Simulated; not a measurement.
# IrRu: which structure is lowest

2 trial structures of IrRu are relaxed, then compared.

Computed with an electronic-structure code (DFT PBE, scalar-relativistic, plane waves, PAW, unless a step's input says otherwise).

**1. The starting structure**

The structure is hexagonal, space group P-6m2 (No. 187). The conventional cell has a = 2.725 Å, b = 2.725 Å, c = 4.331 Å, α = 90.00°, β = 90.00°, γ = 120.00°. Ru (site symmetry -6m2) is surrounded by 6 Ir at 2.68 Å and 6 Ru at 2.72 Å. Ir (site symmetry -6m2) has 6 Ru at 2.68 Å and 6 Ir at 2.72 Å as nearest neighbours.

Coordinates:

```cif
data_structure
_symmetry_space_group_name_H-M 'P-6m2'
_symmetry_Int_Tables_number 187
_cell_length_a 2.7249
_cell_length_b 2.7249
_cell_length_c 4.3307
_cell_angle_alpha 90.000
_cell_angle_beta 90.000
_cell_angle_gamma 120.000
_cell_volume 27.85
loop_
_atom_site_label
_atom_site_type_symbol
_atom_site_symmetry_multiplicity
_atom_site_Wyckoff_symbol
_atom_site_fract_x
_atom_site_fract_y
_atom_site_fract_z
_atom_site_occupancy
Ru1 Ru 1 e 0.66667 0.33333 0.00000 1
Ir1 Ir 1 b 0.00000 0.00000 0.50000 1
```

This is candidate A: structure listed in a database for this formula (P-6m2, No. 187).

**2. Quick check of gap, pressure and forces (candidate A)**

Contents of input.yaml:

```yaml
crystal:
  lattice:
    - [2.724911084, 0.0, 0.0]
    - [-1.362455542, 2.3598422218, 0.0]
    - [0.0, 0.0, 4.3306976446]
  atoms:
    - { symbol: Ru, position: [0.66666667, 0.33333333, 0.0] }
    - { symbol: Ir, position: [0.0, 0.0, 0.5] }
basis:
  ecutwfc: 420
kpoints:
  mp_grid: { grid: [6, 6, 4] }
hamiltonian:
  xc: pbe
scf:
  occupations: { method: gaussian, width: 0.1 }
  lower_state_search: "off"
output:
  forces: true
  stress: true
  eigenvalues: true
```

Run with:

```console
dft run input.yaml --threads 1 --pin off --max-ram 2560MiB --backend cpu --events-out ev --progress --plain --runs-dir out
```

The program printed, shortened:

```text
Warning: RAYON_NUM_THREADS=1 ignored (pool sized by the plan → 1); use --threads N
[...]
Pseudopotentials: kind: paw
Pseudopotential: Ru, paw, valence charge 16, recommended cutoff 420 eV (normal), Ru.paw
Pseudopotential: Ir, paw, valence charge 17, recommended cutoff 420 eV (normal), Ir.paw
Functional definition: PBE
[...]
Crystal: 2 atoms, lattice volume = 27.848 Å³
Basis set: ecut = 420 eV, 549 PW (Γ), exchange–correlation on 40×40×60 points (8 copies of the dense FFT grid, shifted against one another)
Bands: 21, of which v1, the nominal top of the filled ones, is band 17 counted from 1 (16 counted from 0)
Symmetry: 12 space group operations
Space group: P-6m2 (ITA 187), of the structure as read, at distance tolerance 3.0e-5 Å
[...]
SCF iter   6: F=-17813.919012 eV  HF=-17813.919012 eV  |F-HF|=2.89e-9  |Δ(HF+E_count)|=   2.92e-7  Δρ=1.77e-5  dr2=2.67e-8  ethr=3.03e-10  ⟨swp⟩=5.9  Hψ=1898  notcnv=0
[...]
SCF converged after 6 iterations
Free energy (F): -17813.919012 eV
[...]
E sigma→0 (E₀):  -17813.905806 eV
Entropy (-TS):   -0.026411 eV (-13.206 meV/atom)
Fermi energy:    24.664003 eV
[...]
--- Forces (eV/Å), atoms counted from 1 ---
  atom   1  Ru     0.00000000    -0.00000000     0.00000000
  atom   2  Ir    -0.00000000     0.00000000     0.00000000
[...]
--- Stress (GPa, compression-positive) ---
        8.227581      -0.000000      -0.000000
       -0.000000       8.227581       0.000000
       -0.000000       0.000000       3.575955
  P = ⅓ Tr σ = 6.6770 GPa (66.770 kbar)
--- Band table (eV; the first three rows and the last of 21) ---
[... band rows left out ...]
[...]
```

It took 1.1 s on 1 thread of Arm Neoverse V2, shared host; peak memory 0.28 GiB.

From the probe: pressure 6.7 GPa, largest force 0.00 eV/Å, gap on this mesh none (metal). Stress or forces are large, so a loose relaxation on a coarse mesh comes first.

**3. Rough relaxation on the coarse mesh (candidate A)**

Edit input.yaml of step 2 so:

```diff
@@ -21 +21,6 @@
   eigenvalues: true
+relax:
+  adjacent_minimum: "off"
+  f_tol: 0.04
+  max_steps: 70
+  cell: { stress_tol: 0.4 }
```

Run with:

```console
dft run input.yaml --threads 1 --pin off --max-ram 2560MiB --backend cpu --events-out ev --progress --plain --runs-dir out
```

The program printed:

```text
Warning: RAYON_NUM_THREADS=1 ignored (pool sized by the plan → 1); use --threads N
Engine: dft, aarch64-unknown-linux-gnu
Pseudopotentials: kind: paw
Pseudopotential: Ru, paw, valence charge 16, recommended cutoff 420 eV (normal), Ru.paw
Pseudopotential: Ir, paw, valence charge 17, recommended cutoff 420 eV (normal), Ir.paw
Functional definition: PBE
  parameter kappa = 0.804
  parameter beta = 0.06672455060314922
  exchange = pbe_x(kappa = kappa, mu = beta*pi^2/3)
  correlation = pbe_c(beta = beta)
Crystal: 2 atoms, lattice volume = 27.848 Å³
Basis set: ecut = 420 eV, 549 PW (Γ), exchange–correlation on 40×40×60 points (8 copies of the dense FFT grid, shifted against one another)
Bands: 21, of which v1, the nominal top of the filled ones, is band 17 counted from 1 (16 counted from 0)
Symmetry: 12 space group operations
Space group: P-6m2 (ITA 187), of the structure as read, at distance tolerance 3.0e-5 Å
k-points: 21 of 144 (time reversal used)
Non-local potential: Ru, projectors of the file, l = 0: 3, l = 1: 2, l = 2: 2, l = 3: 1
Non-local potential: Ir, projectors of the file, l = 0: 3, l = 1: 2, l = 2: 2, l = 3: 1
PAW form: soft (Blöchl's): semilocal exchange-correlation on the pseudo side does not see the compensation charge
PAW one-centre angular grid: Ru, 590 points (default); XC on 64 Gauss nodes
PAW one-centre angular grid: Ir, 590 points (default); XC on 64 Gauss nodes
Initial density: superposition of atomic densities (neutral atoms: chi_scale 0, normalization atom), corrected by the library's trained network
Initial wavefunctions: pseudopotential atomic-orbital guess
Functional: x = pbe(κ = 0.804, μ = 0.2195149727645171), c = pbe(β = 0.06672455060314922)
SCF iter   1: F=—  HF=-17813.917412 eV  |F-HF|=—  |Δ(HF+E_count)|=         —  Δρ=1.06e-2  dr2=4.38e-2  ethr=1.77e-3  ⟨swp⟩=4.4  Hψ=1690  notcnv=0
preconditioner: auto → none  [metal: Δε(μ)=0.018 eV  Ē_g=7.798 eV  σ=0.100 eV  W_gap=0.10  n_scr=8 (ndim 8)  ℏωp=29.0 eV  f_vac=0.000  D(μ)=5.14/eV (n_scr^D=96)  sad-step TF]
SCF iter   2: F=—  HF=-17813.919815 eV  |F-HF|=—  |Δ(HF+E_count)|=   2.40e-3  Δρ=7.48e-3  dr2=2.86e-2  ethr=1.33e-4  ⟨swp⟩=1.0  Hψ=609  notcnv=0
SCF iter   3: F=—  HF=-17813.918943 eV  |F-HF|=—  |Δ(HF+E_count)|=   8.72e-4  Δρ=1.57e-3  dr2=5.27e-4  ethr=8.68e-5  ⟨swp⟩=1.0  Hψ=434  notcnv=0
SCF iter   4: F=—  HF=-17813.919009 eV  |F-HF|=—  |Δ(HF+E_count)|=   6.55e-5  Δρ=4.81e-4  dr2=4.31e-5  ethr=1.60e-6  ⟨swp⟩=2.2  Hψ=719  notcnv=0
SCF iter   5: F=—  HF=-17813.919012 eV  |F-HF|=—  |Δ(HF+E_count)|=   3.42e-6  Δρ=7.36e-5  dr2=1.20e-6  ethr=1.31e-7  ⟨swp⟩=2.0  Hψ=691  notcnv=0
SCF iter   6: F=-17813.919012 eV  HF=-17813.919012 eV  |F-HF|=2.89e-9  |Δ(HF+E_count)|=   2.92e-7  Δρ=1.77e-5  dr2=2.67e-8  ethr=3.03e-10  ⟨swp⟩=5.9  Hψ=1898  notcnv=0
SCF 1 converged in 6 iterations: F = -17813.919012 eV  dr2 = 2.67e-8
relax step   1: F+E_penalty+E_count = -17813.91901166 eV  Δ(F+E_penalty+E_count) = +0.000e0 eV  max|allowed force component| = 7.401e-17 eV/Å  Δτ_max = 0.0000 Å  P = +6.677 GPa  Ω = 27.848 Å³  (6 SCF iters, dr2 threshold 1.00e-7 eV, accepted)
Crystal: 2 atoms, lattice volume = 29.240 Å³
Basis set: ecut = 420 eV, 579 PW (Γ), exchange–correlation on 40×40×60 points (8 copies of the dense FFT grid, shifted against one another)
Initial density: handed on by an earlier stage of this run
Initial wavefunctions: those handed on with the density
iter 1 solved again at ethr=8.99e-5 eV; its pass at ethr=3.10e-3 eV (dr2=2.97e-2 eV) is discarded
SCF iter   1: F=—  HF=-17813.911667 eV  |F-HF|=—  |Δ(HF+E_count)|=         —  Δρ=7.64e-3  dr2=2.96e-2  ethr=8.99e-5  ⟨swp⟩=2.0  Hψ=2456  notcnv=0
preconditioner: auto → none  [metal: Δε(μ)=0.046 eV  Ē_g=7.358 eV  σ=0.100 eV  W_gap=0.24  n_scr=8 (ndim 8)  ℏωp=28.3 eV  f_vac=0.000  D(μ)=4.42/eV (n_scr^D=72)]
SCF iter   2: F=—  HF=-17813.909297 eV  |F-HF|=—  |Δ(HF+E_count)|=   2.37e-3  Δρ=2.67e-3  dr2=4.29e-3  ethr=8.96e-5  ⟨swp⟩=1.0  Hψ=441  notcnv=0
SCF iter   3: F=—  HF=-17813.908978 eV  |F-HF|=—  |Δ(HF+E_count)|=   3.19e-4  Δρ=6.59e-4  dr2=2.41e-4  ethr=1.30e-5  ⟨swp⟩=1.0  Hψ=441  notcnv=0
SCF iter   4: F=—  HF=-17813.908956 eV  |F-HF|=—  |Δ(HF+E_count)|=   2.16e-5  Δρ=1.34e-4  dr2=2.84e-6  ethr=7.30e-7  ⟨swp⟩=1.1  Hψ=447  notcnv=0
SCF iter   5: F=—  HF=-17813.908964 eV  |F-HF|=—  |Δ(HF+E_count)|=   8.16e-6  Δρ=3.06e-5  dr2=1.74e-7  ethr=8.61e-9  ⟨swp⟩=2.0  Hψ=728  notcnv=0
SCF iter   6: F=-17813.908964 eV  HF=-17813.908964 eV  |F-HF|=3.52e-9  |Δ(HF+E_count)|=   4.83e-8  Δρ=7.10e-6  dr2=6.81e-9  ethr=5.27e-10  ⟨swp⟩=2.3  Hψ=1630  notcnv=0
SCF 2 converged in 6 iterations: F = -17813.908964 eV  dr2 = 6.81e-9
relax step   2: F+E_penalty+E_count = -17813.90896438 eV  Δ(F+E_penalty+E_count) = +1.005e-2 eV  max|allowed force component| = 2.776e-17 eV/Å  Δτ_max = 0.0000 Å  P = -8.713 GPa  Ω = 29.240 Å³  energy of the carried Pulay correction = -6.371e-4 eV  (6 SCF iters, dr2 threshold 2.00e-7 eV, rejected (line search))
Crystal: 2 atoms, lattice volume = 28.454 Å³
Basis set: ecut = 420 eV, 561 PW (Γ), exchange–correlation on 40×40×60 points (8 copies of the dense FFT grid, shifted against one another)
iter 1 solved again at ethr=2.03e-5 eV; its pass at ethr=3.10e-3 eV (dr2=6.71e-3 eV) is discarded
SCF iter   1: F=—  HF=-17813.934293 eV  |F-HF|=—  |Δ(HF+E_count)|=         —  Δρ=3.59e-3  dr2=6.44e-3  ethr=2.03e-5  ⟨swp⟩=1.0  Hψ=2214  notcnv=0
preconditioner: auto → none  [metal: Δε(μ)=0.019 eV  Ē_g=7.607 eV  σ=0.100 eV  W_gap=0.11  n_scr=8 (ndim 8)  ℏωp=28.7 eV  f_vac=0.000  D(μ)=4.88/eV (n_scr^D=96)]
SCF iter   2: F=—  HF=-17813.933734 eV  |F-HF|=—  |Δ(HF+E_count)|=   5.59e-4  Δρ=1.28e-3  dr2=9.27e-4  ethr=1.95e-5  ⟨swp⟩=1.0  Hψ=441  notcnv=0
SCF iter   3: F=—  HF=-17813.933665 eV  |F-HF|=—  |Δ(HF+E_count)|=   6.94e-5  Δρ=3.04e-4  dr2=4.80e-5  ethr=2.81e-6  ⟨swp⟩=1.0  Hψ=441  notcnv=0
SCF iter   4: F=—  HF=-17813.933671 eV  |F-HF|=—  |Δ(HF+E_count)|=   6.09e-6  Δρ=5.43e-5  dr2=2.60e-7  ethr=1.45e-7  ⟨swp⟩=2.0  Hψ=518  notcnv=0
SCF iter   5: F=—  HF=-17813.933672 eV  |F-HF|=—  |Δ(HF+E_count)|=   8.93e-7  Δρ=9.78e-6  dr2=1.55e-8  ethr=7.89e-10  ⟨swp⟩=2.0  Hψ=674  notcnv=0
SCF iter   6: F=-17813.933672 eV  HF=-17813.933672 eV  |F-HF|=4.04e-10  |Δ(HF+E_count)|=   3.41e-9  Δρ=2.61e-6  dr2=8.97e-10  ethr=3.88e-12  ⟨swp⟩=4.7  Hψ=1619  notcnv=0
SCF 3 converged in 6 iterations: F = -17813.933672 eV  dr2 = 8.97e-10
relax step   3: F+E_penalty+E_count = -17813.93367154 eV  Δ(F+E_penalty+E_count) = -1.466e-2 eV  max|allowed force component| = 2.405e-16 eV/Å  Δτ_max = 0.0000 Å  P = -0.597 GPa  Ω = 28.454 Å³  energy of the carried Pulay correction = -2.764e-4 eV  (6 SCF iters, accepted)
Crystal: 2 atoms, lattice volume = 28.411 Å³
iter 1 solved again at ethr=1.32e-8 eV; its pass at ethr=3.10e-3 eV (dr2=4.36e-6 eV) is discarded
SCF iter   1: F=—  HF=-17813.933791 eV  |F-HF|=—  |Δ(HF+E_count)|=         —  Δρ=1.40e-4  dr2=4.50e-6  ethr=1.32e-8  ⟨swp⟩=2.0  Hψ=2166  notcnv=0
preconditioner: auto → none  [metal: Δε(μ)=0.028 eV  Ē_g=7.617 eV  σ=0.100 eV  W_gap=0.16  n_scr=8 (ndim 8)  ℏωp=28.7 eV  f_vac=0.000  D(μ)=4.82/eV (n_scr^D=96)]
SCF iter   2: F=—  HF=-17813.933800 eV  |F-HF|=—  |Δ(HF+E_count)|=   8.66e-6  Δρ=5.20e-5  dr2=6.00e-7  ethr=1.32e-8  ⟨swp⟩=2.6  Hψ=668  notcnv=0
iter 3 did not close the SCF: its close was put off for the readings that it lacked (scf_convergence_deferred on its scf_iter line)
SCF iter   3: F=-17813.933800 eV  HF=-17813.933800 eV  |F-HF|=3.66e-8  |Δ(HF+E_count)|=   2.30e-8  Δρ=1.54e-5  dr2=5.97e-8  ethr=1.82e-9  ⟨swp⟩=1.0  Hψ=441  notcnv=0
iter 4 did not close the SCF: its close was put off for the readings that it lacked (scf_convergence_deferred on its scf_iter line)
SCF iter   4: F=-17813.933800 eV  HF=-17813.933800 eV  |F-HF|=2.55e-10  |Δ(HF+E_count)|=   1.13e-9  Δρ=1.84e-6  dr2=4.67e-10  ethr=1.81e-10  ⟨swp⟩=1.3  Hψ=486  notcnv=0
iter 5 did not close the SCF: its close was put off for the readings that it lacked (scf_convergence_deferred on its scf_iter line)
SCF iter   5: F=-17813.933800 eV  HF=-17813.933800 eV  |F-HF|=0.00e0  |Δ(HF+E_count)|=  5.09e-11  Δρ=5.70e-7  dr2=3.08e-11  ethr=1.41e-12  ⟨swp⟩=2.1  Hψ=727  notcnv=0
SCF iter   6: F=-17813.933800 eV  HF=-17813.933800 eV  |F-HF|=0.00e0  |Δ(HF+E_count)|=  7.28e-12  Δρ=8.50e-8  dr2=1.56e-12  ethr=1.00e-12  ⟨swp⟩=1.0  Hψ=966  notcnv=0
SCF 4 converged in 6 iterations: F = -17813.933800 eV  dr2 = 1.56e-12
relax step   4: F+E_penalty+E_count = -17813.93379955 eV  Δ(F+E_penalty+E_count) = -1.280e-4 eV  max|allowed force component| = 2.776e-17 eV/Å  Δτ_max = 0.0000 Å  P = -0.106 GPa  Ω = 28.411 Å³  energy of the carried Pulay correction = -2.551e-4 eV  (6 SCF iters, dr2 threshold 2.00e-7 eV, accepted)
Initial wavefunctions: pseudopotential atomic-orbital guess (no wavefunctions were taken with the density)
iter 1 solved again at ethr=1.01e-8 eV; its pass at ethr=3.10e-3 eV (dr2=3.34e-6 eV) is discarded
SCF iter   1: F=—  HF=-17813.933985 eV  |F-HF|=—  |Δ(HF+E_count)|=         —  Δρ=1.33e-4  dr2=2.23e-7  ethr=1.01e-8  ⟨swp⟩=3.1  Hψ=3066  notcnv=0
preconditioner: auto → none  [metal: Δε(μ)=0.029 eV  Ē_g=7.617 eV  σ=0.100 eV  W_gap=0.16  n_scr=8 (ndim 8)  ℏωp=28.7 eV  f_vac=0.000  D(μ)=4.82/eV (n_scr^D=96)]
SCF iter   2: F=—  HF=-17813.934000 eV  |F-HF|=—  |Δ(HF+E_count)|=   1.50e-5  Δρ=6.54e-5  dr2=4.68e-8  ethr=6.76e-10  ⟨swp⟩=2.0  Hψ=783  notcnv=0
SCF iter   3: F=—  HF=-17813.934002 eV  |F-HF|=—  |Δ(HF+E_count)|=   1.84e-6  Δρ=6.44e-6  dr2=1.43e-9  ethr=1.42e-10  ⟨swp⟩=2.0  Hψ=780  notcnv=0
iter 4 did not close the SCF: its close was put off for the readings that it lacked (scf_convergence_deferred on its scf_iter line)
SCF iter   4: F=-17813.934002 eV  HF=-17813.934002 eV  |F-HF|=3.64e-10  |Δ(HF+E_count)|=   1.59e-8  Δρ=1.06e-6  dr2=4.69e-11  ethr=4.34e-12  ⟨swp⟩=2.8  Hψ=771  notcnv=0
iter 5 did not close the SCF: its close was put off for the readings that it lacked (scf_convergence_deferred on its scf_iter line)
SCF iter   5: F=-17813.934002 eV  HF=-17813.934002 eV  |F-HF|=0.00e0  |Δ(HF+E_count)|=  3.64e-10  Δρ=1.89e-7  dr2=6.47e-12  ethr=1.00e-12  ⟨swp⟩=1.0  Hψ=441  notcnv=0
SCF iter   6: F=-17813.934002 eV  HF=-17813.934002 eV  |F-HF|=0.00e0  |Δ(HF+E_count)|=  7.28e-12  Δρ=2.47e-8  dr2=1.37e-13  ethr=1.00e-12  ⟨swp⟩=1.6  Hψ=1013  notcnv=0
SCF 5 converged in 6 iterations: F = -17813.934002 eV  dr2 = 1.37e-13
relax step   5: F+E_penalty+E_count = -17813.93400175 eV  Δ(F+E_penalty+E_count) = -2.022e-4 eV  max|allowed force component| = 3.701e-17 eV/Å  Δτ_max = 0.0000 Å  P = -0.115 GPa  Ω = 28.411 Å³  stress off target by 2.45e-1 GPa  SCF on the basis re-selected at this cell (its energy is not comparable with the rows above)  (6 SCF iters)
basis re-selected at this cell: Δ(F+E_penalty+E_count) = -2.022e-4 eV, ΔP = -0.010 GPa vs the last step (what re-selecting the basis moved, of the pressure what is left beyond the Pulay correction that the steps carried, after the strain that the cell walked since its last selection, with what the two solves' SCF thresholds leave and, on support functions, any second-order correction that the steps lacked; it is no measure of the basis error at this ecutwfc). This SCF's stress stands 2.45e-1 GPa from its target on what of the cell is left free (relax.cell.stress_tol is 4.00e-1 GPa) and its largest allowed force component is 3.70e-17 eV/Å (relax.f_tol is 4.00e-2 eV/Å): within both
SCF converged after 6 iterations
Free energy (F): -17813.934002 eV
Harris-Foulkes:  -17813.934002 eV  (|F-HF|=0.00e0)
Internal energy: -17813.909888 eV  (E = F + TS)
E sigma→0 (E₀):  -17813.921945 eV
Entropy (-TS):   -0.024114 eV (-12.057 meV/atom)
Fermi energy:    24.072212 eV
--- Per-component energies (eV) ---
  E_band       = -157.338230
  E_kinetic    = 1135.549327
  E_local      = -2378.235358  (includes V_loc(G=0)·N_el)
  E_nonlocal   = 415.782463
  E_hartree    = 830.834171
  E_xc         = -458.110842
  E_vxc        = -538.787914  (∫ρ·V_xc dr)
  E_paw        = -12684.010987  (= ΣΔE_a)
  E_vpaw       = -453.314995  (= ΣTr[D̂ρ^β])
  E_aug_tail   = -0.000099  (compensation charges beyond the density's cutoff)
  E_ewald      = -4675.718564
  E_smearing   = -0.024114  (= −TS)
  E_closure    = 0.000000  (closes the sum)
  Σ components = -17813.934002   (vs F -17813.934002, Δ=0.00e0)
--- Forces (eV/Å), atoms counted from 1 ---
  atom   1  Ru     0.00000000    -0.00000000    -0.00000000
  atom   2  Ir    -0.00000000     0.00000000     0.00000000
  max |Σ_I F_I| component: 0.00e0 eV/Å
--- Stress (GPa, compression-positive) ---
       -0.049988      -0.000000       0.000000
        0.000000      -0.049988       0.000000
        0.000000       0.000000      -0.245127
  P = ⅓ Tr σ = -0.1150 GPa (-1.150 kbar)
--- Band table (eV; the first three rows and the last of 21) ---
  k-point 0: bands = ["-68.7202", "-49.1373", "-25.6688", "-25.3113", "-25.3113", "-19.1732", "-18.7472", "-18.7472", "14.2758", "17.2102", "20.6574", "20.6574", "21.1779", "21.8087", "21.8087", "21.9858", "21.9858", "24.4524", "24.7262", "24.7262", "32.8163"]
  k-point 1: bands = ["-68.7202", "-49.1377", "-25.6555", "-25.3110", "-25.3110", "-19.1976", "-18.7478", "-18.7478", "14.8531", "17.4513", "20.4374", "20.4374", "20.8360", "21.3347", "21.3347", "22.5341", "22.8560", "22.8560", "24.7060", "24.7060", "35.6294"]
  k-point 2: bands = ["-68.7202", "-49.1381", "-25.6421", "-25.3107", "-25.3107", "-19.2220", "-18.7483", "-18.7483", "15.6366", "17.7962", "20.2705", "20.3526", "20.3526", "20.9349", "20.9769", "20.9769", "23.9709", "23.9709", "24.1780", "24.1780", "37.6175"]
  k-point 20: bands = ["-68.6802", "-49.0426", "-25.6827", "-25.6706", "-25.5749", "-19.1802", "-19.1687", "-19.1003", "18.6111", "18.6292", "19.2938", "19.3042", "20.2275", "21.1400", "22.2495", "22.4947", "24.5634", "24.8112", "31.4635", "31.5636", "31.8422"]
--- Relaxed structure (4 steps of the walk, 3 accepted, 1 SCFs on fresh bases) ---
  F+E_penalty+E_count = -17813.93400175 eV   max|allowed force component| = 3.701e-17 eV/Å   (the final SCF, on the basis selected at the relaxed cell)
  cell:  # Å, volume = 28.4115 Å³
    - [2.7553562507084917, 1.6900462533451984e-18, -4.531625567508968e-19]
    - [-1.3776781253542458, 2.3862085095897987, 2.265812783754472e-19]
    - [-7.202106625293117e-19, -2.201357685652526e-33, 4.321233666374483]
  atoms:
    - { symbol: Ru, position: [0.6666666666666666, 0.3333333333333333, -4.81482486096809e-35] }
    - { symbol: Ir, position: [1.850371700815423e-17, -1.8503717008154222e-17, 0.5] }
```

Wall time 5.8 s (1 thread of Arm Neoverse V2, shared host); peak memory 0.3 GiB.

The steps of the relaxation:

```csv
step,energy from step 1 (eV/cell),largest force component (eV/Å),pressure (GPa),volume (Å³)
1,0.0000,0.0000,6.68,27.85
2,0.0100,0.0000,-8.71,29.24
3,-0.0147,0.0000,-0.60,28.45
4,-0.0148,0.0000,-0.11,28.41
5,-0.0150,0.0000,-0.12,28.41
```

Step 1 is the start. Step 5 repeats the geometry before it on a plane-wave basis chosen anew for that cell, so its energy need not be comparable with the rows above. Step 2 was tried and not accepted.

|  | before | after | change |
| --- | --- | --- | --- |
| a (Å) | 2.725 | 2.755 | +1.1 % |
| b (Å) | 2.725 | 2.755 | +1.1 % |
| c (Å) | 4.331 | 4.321 | -0.2 % |
| volume (Å³/atom) | 13.92 | 14.21 | +2.0 % |
| shortest distance (Å) | 2.677 | 2.683 | +0.2 % |
| space group (0.01 Å) | P-6m2 | P-6m2 | same |

Forces and stress were held to the start's 12 operations: a distortion of lower symmetry was not tested.

[end of part 1 of 4]
